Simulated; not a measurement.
# Tc: response to strain

Tc is deformed so: equal xx and yy strain of -1 %. What stress and forces result, by LAPW, PAW and all-electron datasets made for the crystal?

Method: DFT PBEsol, scalar-relativistic.

**1. The system as given**

It takes space group Fm-3m (No. 225, cubic). The conventional cell has a = 3.900 Å, b = 3.900 Å, c = 3.900 Å, α = 90.00°, β = 90.00°, γ = 90.00°. Tc (site symmetry m-3m) is surrounded by 12 Tc at 2.76 Å.

Coordinates:

```xyz
1
Lattice="0.0000 1.9500 1.9500 1.9500 0.0000 1.9500 1.9500 1.9500 0.0000" Properties=species:S:1:pos:R:3 pbc="T T T"
Tc    0.0000    0.0000    0.0000
```

**2. The deformed structure**

Space group Fm-3m before, I4/mmm after.

**3. All-electron LAPW**

The input, input.yaml:

```yaml
crystal:
  lattice:
    - [0.0, 1.9305, 1.95]
    - [1.9305, 0.0, 1.95]
    - [1.9305, 1.9305, 0.0]
  atoms:
    - { symbol: Tc, position: [0.0, 0.0, 0.0] }
kpoints:
  mp_grid: { grid: [18, 18, 18] }
  band_path:
    path:
      - [0.0, 0.0, 0.0]
      - [0.0, 0.5, 0.5]
      - [0.25, 0.75, 0.5]
      - [0.0, 0.5, 0.0]
      - [0.0, 0.0, 0.0]
      - [0.5, 0.5, 0.0]
      - [0.3725125, 0.6274875, 0.0]
      - [-0.3725125, 0.3725125, 0.0]
      - [0.0, 0.0, 0.0]
    npoints: 5
scf:
  occupations: { method: fermi_dirac, width: 0.03 }
hamiltonian:
  xc: pbesol
  pseudopotentials: { kind: all_electron, lapw: { basis_error: 0.00025 } }
output:
  forces: true
  stress: true
  eigenvalues: true
```

Run with:

```sh
dft run input.yaml --threads 1 --pin off --max-ram 3072MiB --backend cpu --events-out ev --progress --plain --runs-dir out
```

The log of the run (excerpt; [...] marks lines left out):

```text
LAPW: plane waves up to 8.798 Å⁻¹, error target 2.5e-4 eV per atom; small_component_spin mean_spin; Tc in spheres of 1.365 Å, 31 of its electrons in bands, Dirac shells []
[...]
Pseudopotentials: kind: all_electron
Pseudopotential: Tc, LAPW, valence charge 31, Koelling and Harmon's equation, gaussian nucleus
Functional definition: PBEsol
[...]
Crystal: 1 atoms, lattice volume = 14.535 Å³
Basis set: ecut = 294.9358280995657 eV, 169 PW (Γ), exchange–correlation at level 2
Bands: 20, of which v1, the nominal top of the filled ones, is band 16 counted from 1 (15 counted from 0)
Symmetry: 16 space group operations
Space group: I4/mmm (ITA 139), of the structure as read, at distance tolerance 2.4e-5 Å
k-points: 480 of 5832
[...]
SCF iter   1: F=—  HF=-116566.138271 eV  |F-HF|=—  |Δ(HF+E_count)|=         —  Δρ=2.48e-2  dr2=4.12e-2  ethr=1.32e-4  ⟨swp⟩=3.0  Hψ=61535  notcnv=0
[...]
the basis was enlarged: its passes take 683.1 KiB over the memory plan, 1 of 1 planned eigensolver slots
[...]
SCF iter   6: F=-116565.958640 eV  HF=-116565.958640 eV  |F-HF|=2.97e-9  |Δ(HF+E_count)|=   5.52e-7  Δρ=1.37e-5  dr2=1.59e-8  ethr=1.02e-8  ⟨swp⟩=2.0  Hψ=27192  notcnv=0
[...]
NSCF: frozen V_eff on 41 k-points
SCF converged after 6 iterations
Free energy (F): -116565.958640 eV
[...]
E sigma→0 (E₀):  -116565.957106 eV
Entropy (-TS):   -0.003068 eV (-3.068 meV/atom)
Fermi energy:    24.285257 eV
[...]
--- Forces (eV/Å), atoms counted from 1 ---
  atom   1  Tc     0.00000000     0.00000000    -0.00000000
[...]
--- Stress (GPa, compression-positive) ---
       -9.040932       0.000000      -0.000000
        0.000000      -9.040932      -0.000000
       -0.000000      -0.000000     -11.208889
  P = ⅓ Tr σ = -9.7636 GPa (-97.636 kbar)
--- Band table (eV; the first three rows and the last of 480) ---
  k-point 0: bands = ["-384.5244", "-384.5244", "-384.5232", "-218.8634", "-218.8616", "-218.8469", "-218.8467", "-218.8467", "-42.6075", "-13.9757", "-13.9707", "-13.9707", "16.8154", "22.4444", "22.5709", "22.5709", "25.0302", "25.1924", "38.1526", "43.3161"]
[...]
```

Wall time 25 s (1 thread of Intel Xeon 6975P-C (Granite Rapids), shared host); peak memory 0.73 GiB.

In short: pressure -9.76 GPa; no gap.

**4. PAW on the default files**

The input, input.yaml:

```yaml
crystal:
  lattice:
    - [0.0, 1.9305, 1.95]
    - [1.9305, 0.0, 1.95]
    - [1.9305, 1.9305, 0.0]
  atoms:
    - { symbol: Tc, position: [0.0, 0.0, 0.0] }
kpoints:
  mp_grid: { grid: [18, 18, 18] }
scf:
  occupations: { method: fermi_dirac, width: 0.03 }
hamiltonian:
  xc: pbesol
  pseudopotentials: { kind: paw }
output:
  forces: true
  stress: true
  eigenvalues: true
  efg: { contact_densities: true }
  write_density: true
  write_potential: true
  elf: true
  volumetric_format: npy
```

Run with:

```sh
dft run input.yaml --threads 1 --pin off --max-ram 3072MiB --backend cpu --events-out ev --progress --plain --runs-dir out
```

The log of the run (excerpt; [...] marks lines left out):

```text
Tc: output.efg is read without spin–orbit coupling, which moves field gradients at and beside such atoms by some per cent and up to a factor of two; PAW files take it under magnetization.noncollinear and magnetization.spin_orbit
[...]
Pseudopotentials: kind: paw
Pseudopotential: Tc, paw, valence charge 15, recommended cutoff 500 eV (normal)
[... 1 set-up line as earlier in the session ...]
[...]
Crystal: 1 atoms, lattice volume = 14.535 Å³
Basis set: ecut = 500 eV, 339 PW (Γ), exchange–correlation on 48×48×40 points (8 copies of the dense FFT grid, shifted against one another)
Bands: 12, of which v1, the nominal top of the filled ones, is band 8 counted from 1 (7 counted from 0)
[... 2 set-up lines as earlier in the session ...]
k-points: 480 of 5832
[...]
SCF converged after 6 iterations
Free energy (F): -5337.598593 eV
[...]
E sigma→0 (E₀):  -5337.597058 eV
Entropy (-TS):   -0.003071 eV (-3.071 meV/atom)
Fermi energy:    21.978384 eV
[...]
--- Forces (eV/Å), atoms counted from 1 ---
  atom   1  Tc     0.00000000     0.00000000     0.00000000
[...]
--- Stress (GPa, compression-positive) ---
       -9.029024       0.000000      -0.000000
        0.000000      -9.029024      -0.000000
       -0.000000      -0.000000     -11.194986
  P = ⅓ Tr σ = -9.7510 GPa (-97.510 kbar)
--- PAW observables at the nuclei: V_zz in 10²¹ V/m², potentials from the cell's mean, atoms counted from 1 ---
  atom   1  Tc V_zz =    -0.182718   η = 0.0000   by run symmetry: allowed
            electrostatic potential = -6585.229550 V   contact ρ = 681488.140004 e/Å³
--- Band table (eV; the first three rows and the last of 480) ---
  k-point 0: bands = ["-44.9141", "-16.2806", "-16.2756", "-16.2756", "14.5090", "20.1376", "20.2641", "20.2641", "22.7231", "22.8853", "35.8468", "41.0106"]
[...]
```

It took 4.4 s on 1 thread of Intel Xeon 6975P-C (Granite Rapids), shared host; peak memory 0.41 GiB.

Result: pressure -9.75 GPa; no gap; Vzz Tc -0.18 (η = 0.00) (10²¹ V/m²).

The fields are shown in the conventional cell of this run's space group, carried over from its grid by interpolation.

Density in a lattice plane of the grid's cell (edges 2.73 and 3.90 Å, at 0.000 of the third edge), which holds Tc.

Values in e/Å³, 12 rows by 8 columns:
```
7.14 6.07 2.33 0.57 0.36 0.57 2.33 6.07
3.62 2.51 0.97 0.41 0.32 0.41 0.97 2.51
0.69 0.57 0.41 0.32 0.30 0.32 0.41 0.57
0.29 0.29 0.30 0.31 0.32 0.31 0.30 0.29
0.21 0.23 0.27 0.33 0.36 0.33 0.27 0.23
0.19 0.21 0.26 0.34 0.38 0.34 0.26 0.21
0.21 0.23 0.27 0.33 0.36 0.33 0.27 0.23
0.29 0.29 0.30 0.31 0.32 0.31 0.30 0.29
0.69 0.57 0.41 0.32 0.30 0.32 0.41 0.57
3.62 2.51 0.97 0.41 0.32 0.41 0.97 2.51
7.14 6.07 2.33 0.57 0.36 0.57 2.33 6.07
5.91 7.21 3.28 0.69 0.38 0.69 3.28 7.21
```
Columns run along the first of these edges and rows up along the second, over one cell in 8 and 12 even steps from the bottom left corner. Atoms in the plane (fractional): Tc at (0.00, 0.00).

ELF in the same plane.

Ten even steps from ' ' (0.06) to '@' (0.75):
```
==**%%@@%%++----------++%%@@%%**
%%@@@@@@##==::------::==##@@@@@@
@@@@%%##++--::--==--::--++##%%@@
****++==--::--======--::--==++**
::::::::::--====++====--::::::::
....::::--==============--::::..
::::----==================----::
--------====----------====------
--------------------------------
--------------------------------
--------------------------------
--------====----------====------
::::----==================----::
....::::--==============--::::..
::::::::::--====++====--::::::::
****++==--::--======--::--==++**
@@@@%%##++--::--==--::--++##%%@@
%%@@@@@@##==::------::==##@@@@@@
==**%%@@%%++----------++%%@@%%**
  --##@@%%**----------**%%@@##--
```
Columns run along the first of these edges and rows up along the second, over one cell in 16 and 20 even steps from the bottom left corner. Atoms in the plane (fractional): Tc at (0.00, 0.00).

Both are smooth fields of the valence electrons: close to the nuclei they are not physical.

**5. All-electron PAW on datasets made for the crystal**

Edit input.yaml of step 4 so:

```diff
@@ -13,3 +13,3 @@
   xc: pbesol
-  pseudopotentials: { kind: paw }
+  pseudopotentials: { kind: all_electron, datasets: crystal }
 output:
@@ -19,5 +19 @@
   efg: { contact_densities: true }
-  write_density: true
-  write_potential: true
-  elf: true
-  volumetric_format: npy
```

Run with:

```sh
dft run input.yaml --threads 1 --pin off --max-ram 3072MiB --backend cpu --events-out ev --progress --plain --runs-dir out
```

The log of the run (excerpt; [...] marks lines left out):

```text
[...]
Tc: output.efg is read without spin–orbit coupling, which moves field gradients at and beside such atoms by some per cent and up to a factor of two; PAW files take it under magnetization.noncollinear and magnetization.spin_orbit
[...]
[... 1 set-up line as earlier in the session ...]
Pseudopotential: Tc, paw, valence charge 15, recommended cutoff 300 eV (normal), Koelling and Harmon's equation, gaussian nucleus
[... 1 set-up line as earlier in the session ...]
[...]
Crystal: 1 atoms, lattice volume = 14.535 Å³
Basis set: ecut = 300 eV, 169 PW (Γ), exchange–correlation on 32×32×32 points (8 copies of the dense FFT grid, shifted against one another)
Bands: 8, of which v1, the nominal top of the filled ones, is band 4 counted from 1 (3 counted from 0)
[... 2 set-up lines as earlier in the session ...]
k-points: 480 of 5832
[...]
Fermi energy:    24.285287 eV
[...]
  The terms above E_closure are by the made datasets' own strengths, without shells solved beside the bands.
--- Forces (eV/Å), atoms counted from 1 ---
  atom   1  Tc    -0.00000000     0.00000000     0.00000000
[...]
--- Stress (GPa, compression-positive) ---
       -9.039501       0.000000      -0.000000
        0.000000      -9.039501      -0.000000
       -0.000000      -0.000000     -11.207499
  P = ⅓ Tr σ = -9.7622 GPa (-97.622 kbar)
  It holds what live shells' own plane waves past their cutoff add
--- PAW observables at the nuclei: V_zz in 10²¹ V/m², potentials from the cell's mean, atoms counted from 1 ---
  atom   1  Tc V_zz =    -0.166427   η = 0.0000   by run symmetry: allowed
            electrostatic potential = -6580.686453 V   contact ρ = 654284.861418 e/Å³
--- Band table (eV; the first three rows and the last of 480) ---
  k-point 0: bands = ["16.8154", "22.4445", "22.5710", "22.5710", "25.0302", "25.1925"]
[...]
```

Run time: 10 s. Hardware: 1 thread of Intel Xeon 6975P-C (Granite Rapids), shared host; peak memory 0.6 GiB.

This run gives: pressure -9.76 GPa; no gap; Vzz Tc -0.17 (η = 0.00) (10²¹ V/m²).

**6. Side by side**

Stress (GPa, compression positive):

```csv
method,xx,yy,zz,yz,xz,xy
LAPW,-9.04,-9.04,-11.21,0.00,0.00,0.00
PAW,-9.03,-9.03,-11.19,0.00,0.00,0.00
crystal datasets,-9.04,-9.04,-11.21,0.00,0.00,0.00
```

| method | pressure (GPa) | Vzz Tc (10²¹ V/m²) | SCF cycles, all passes |
| --- | --- | --- | --- |
| LAPW | -9.76 | – | 6 |
| PAW | -9.75 | -0.18 | 6 |
| crystal datasets | -9.76 | -0.17 | 7 |

**7. Outcome**

| quantity | value |
| --- | --- |
| pressure | LAPW -9.76, PAW -9.75, crystal datasets -9.76 GPa |
| largest shear or deviatoric stress (LAPW) | 1.45 GPa |

What this shows: The largest part of the stress beyond the pressure is 1.45 GPa in size, in the zz component. No run of the undeformed cell stands beside it, so the pressure holds what the given cell had before the change. PAW: stress within 0.01 GPa of LAPW. Crystal datasets: stress within 0.01 GPa of LAPW.
